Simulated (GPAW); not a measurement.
TiSi2:

```
Ti Si
1.0
     0.00000    4.11752    4.26290
     2.38951    0.00000    4.26290
     2.38951    4.11752    0.00000
Ti Si
2 4
Direct
  0.75000 0.75000 0.75000
  0.50000 0.50000 0.50000
  0.41257 0.08743 0.41257
  0.08743 0.41257 0.08743
  0.16257 0.83743 0.16257
  0.83743 0.16257 0.83743
```

The cell is a database's computed one.

* Program: GPAW 26.7.0
* Task: relaxation of cell and atoms
* Functional: LDA
* Potentials or basis: the program's PAW data sets (release 1.2.1) made for this functional
* Cutoff: 600 eV
* Basis: pw
* k mesh: 5 × 5 × 5
* Occupations: fermi-dirac, width 0.05 eV
* Spin: no spin polarisation

At the start: pressure -4.7 GPa; volume 13.98 Å³/atom.

Problem. How do energy, volume and symmetry change on relaxing?

Solution. Over 7 steps the energy falls by 6.0 meV/atom and the volume is 13.54 Å³/atom (-3.1 %); space group Fddd (No. 70, to 0.05 Å).

Step by step:
| step | energy change (eV) | largest force (eV/Å) | pressure (GPa) | volume (Å³) |
| --- | --- | --- | --- | --- |
| 1 | 0.0000 | 0.0088 | -4.67 | 83.88 |
| 2 | -0.0064 | 0.0094 | -4.27 | 83.64 |
| 3 | -0.0344 | 0.0129 | 0.30 | 81.13 |
| 4 | -0.0349 | 0.0110 | 0.11 | 81.22 |
| 5 | -0.0357 | 0.0042 | -0.16 | 81.33 |
| 6 | -0.0361 | 0.0044 | -0.24 | 81.34 |
| 7 | -0.0361 | 0.0089 | -0.12 | 81.26 |

Final structure:
```xyz
6
Lattice="0.0000 4.0587 4.2407 2.3606 0.0000 4.2407 2.3606 4.0587 0.0000" Properties=species:S:1:pos:R:3 pbc="T T T"
Ti    3.5409    6.0881    6.3611
Ti    2.3606    4.0587    4.2407
Si    1.1803    3.3527    2.1204
Si    1.1803    0.7060    2.1204
Si    2.3606    1.3233    4.2407
Si    2.3606    6.7941    4.2407
```

Caveat: the real-space grid changes only in steps as the cell moves.

Time and hardware: the LDA cell relaxation behind this (6 atoms in its input) took 11 min of wall time on one thread of Arm Neoverse V1. The host was shared with other jobs, which can slow a run.
